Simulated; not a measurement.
## Nudged elastic band run: Si$_{8}$Ge$_{8}$Br

The input (input.yaml):

```yaml
crystal:
  lattice:
    - [7.808903, 0.0, 0.0]
    - [0.0, 6.450783, 0.0]
    - [0.0, 0.0, 17.508472]
  atoms:
    - { symbol: Si, position: [0.4997666, 0.88269581, 0.11818758] }
    - { symbol: Si, position: [0.25, 0.374607, 0.0571152] }
    - { symbol: Ge, position: [0.50074699, 0.51197434, 0.11179764] }
    - { symbol: Ge, position: [0.25, 0.000392, 0.0571152] }
    - { symbol: Si, position: [0.2525833, 0.89196752, 0.32865385] }
    - { symbol: Si, position: [-0.00086058, 0.3811941, 0.24164467] }
    - { symbol: Ge, position: [0.25205129, 0.52324973, 0.30071199] }
    - { symbol: Ge, position: [0.02357052, 0.0125376, 0.24891097] }
    - { symbol: Si, position: [1.00002244, 0.88258611, 0.11838312] }
    - { symbol: Si, position: [0.75, 0.374607, 0.0571152] }
    - { symbol: Ge, position: [0.99944135, 0.51179837, 0.11185838] }
    - { symbol: Ge, position: [0.75, 0.000392, 0.0571152] }
    - { symbol: Si, position: [0.7527057, 0.85090012, 0.26637996] }
    - { symbol: Si, position: [0.50465478, 0.38094408, 0.24152128] }
    - { symbol: Ge, position: [0.75184323, 0.50950123, 0.30664198] }
    - { symbol: Ge, position: [0.48161156, 0.01212452, 0.24867642] }
    - { symbol: Br, position: [0.25150498, 0.35673227, 0.42213951] }
basis:
  ecutwfc: 420.0
kpoints:
  mp_grid: { grid: [3, 3, 1] }
hamiltonian:
  xc: pbesol
  pseudopotentials: { kind: paw, paw: { folder: soft_1 } }
scf:
  occupations: { method: gaussian, width: 0.05 }
  lower_state_search: "off"
neb:
  images: 5
  f_tol: 0.05
  initial_path: idpp
  max_iterations: 57
  constraints: [{ sites: [1, 3, 9, 11] }]
  final_atoms:
    - { symbol: Si, position: [0.50039766, 0.87490937, 0.11497472] }
    - { symbol: Si, position: [0.24999999, 0.374607, 0.05711521] }
    - { symbol: Ge, position: [0.49900986, 0.50416715, 0.1145257] }
    - { symbol: Ge, position: [0.24999999, 0.000392, 0.05711521] }
    - { symbol: Si, position: [0.24970784, 0.85594311, 0.30719282] }
    - { symbol: Si, position: [0.02192086, 0.37663074, 0.24569915] }
    - { symbol: Ge, position: [0.24992437, 0.48615509, 0.32829364] }
    - { symbol: Ge, position: [0.00684424, 0.00633094, 0.24420177] }
    - { symbol: Si, position: [0.99955921, 0.87472676, 0.11469177] }
    - { symbol: Si, position: [0.74999996, 0.374607, 0.05711521] }
    - { symbol: Ge, position: [1.00102526, 0.50417778, 0.11440488] }
    - { symbol: Ge, position: [0.74999996, 0.000392, 0.05711521] }
    - { symbol: Si, position: [0.75045113, 0.86868072, 0.29534494] }
    - { symbol: Si, position: [0.477928, 0.37615064, 0.24587468] }
    - { symbol: Ge, position: [0.7498472, 0.51747912, 0.27613742] }
    - { symbol: Ge, position: [0.49347799, 0.00593949, 0.2446862] }
    - { symbol: Br, position: [0.24731817, -0.0063789, 0.4262874] }
  order_check: true
```

Run as:

```bash
$ dft run input.yaml --threads 4 --pin off --max-ram 10240MiB --backend cpu --events-out ev --progress --plain --runs-dir out
```

Output, in part (warnings, iteration lines):

```
NEB end point (image 0): max|allowed force component| = 2.146e-2 eV/Å (the criterion of neb.relax_end_points is 1.000e-2)
NEB end point (image 6): max|allowed force component| = 1.771e-2 eV/Å (the criterion of neb.relax_end_points is 1.000e-2)
NEB iter   1: max|band force component| = 1.197e0 eV/Å  barrier→ = 0.6638 eV  barrier← = 1.0505 eV  Δτ_max = 0.2000 Å  (91 SCF iters)
NEB iter   2: max|band force component| = 7.463e-1 eV/Å  barrier→ = 0.4330 eV  barrier← = 0.8197 eV  Δτ_max = 0.2000 Å  (56 SCF iters)
NEB iter   3: max|band force component| = 2.119e0 eV/Å  barrier→ = 0.2861 eV  barrier← = 0.6728 eV  Δτ_max = 0.1013 Å  (57 SCF iters)
NEB iter   4: max|band force component| = 4.537e-1 eV/Å  barrier→ = 0.2428 eV  barrier← = 0.6294 eV  CI = image 2  Δτ_max = 0.1803 Å  (51 SCF iters)
NEB iter   5: max|band force component| = 3.725e-1 eV/Å  barrier→ = 0.2377 eV  barrier← = 0.6244 eV  CI = image 2  Δτ_max = 0.2000 Å  (55 SCF iters)
NEB iter   6: max|band force component| = 3.301e-1 eV/Å  barrier→ = 0.2382 eV  barrier← = 0.6248 eV  CI = image 2  Δτ_max = 0.1017 Å  (50 SCF iters)
NEB iter   7: max|band force component| = 5.385e-2 eV/Å  barrier→ = 0.2351 eV  barrier← = 0.6217 eV  CI = image 2  Δτ_max = 0.0177 Å  (47 SCF iters)
NEB iter   8: max|band force component| = 2.436e-2 eV/Å  barrier→ = 0.2348 eV  barrier← = 0.6215 eV  CI = image 2  Δτ_max = 0.0000 Å  (330 SCF iters)
```

The run converged. By the program's own check the climbing image is a first-order saddle point (lowest curvatures found: -2.00 and 0.06 eV/Å²). Limits of this set-up: coarse k mesh, thin slab, slab without dipole correction, odd electron count without spin, PAW files made for another functional.

Final band (atoms are numbered from 1 in the order of the input):

```tsv
image	path coordinate (Å)	energy (eV)	Ge7–Br17 (Å)	Si5–Br17 (Å)
0	0.00	0.000	2.38	3.42
1	0.64	0.061	2.41	3.20
2	1.28	0.235	2.68	2.59
3	1.85	-0.051	3.18	2.33
4	2.42	-0.287	3.62	2.27
5	2.99	-0.338	3.68	2.26
6	3.56	-0.387	3.61	2.27
```

Time of the run: 21 min on 4 threads of Arm Neoverse V1, with other jobs on the host, peak memory 4.6 GiB.
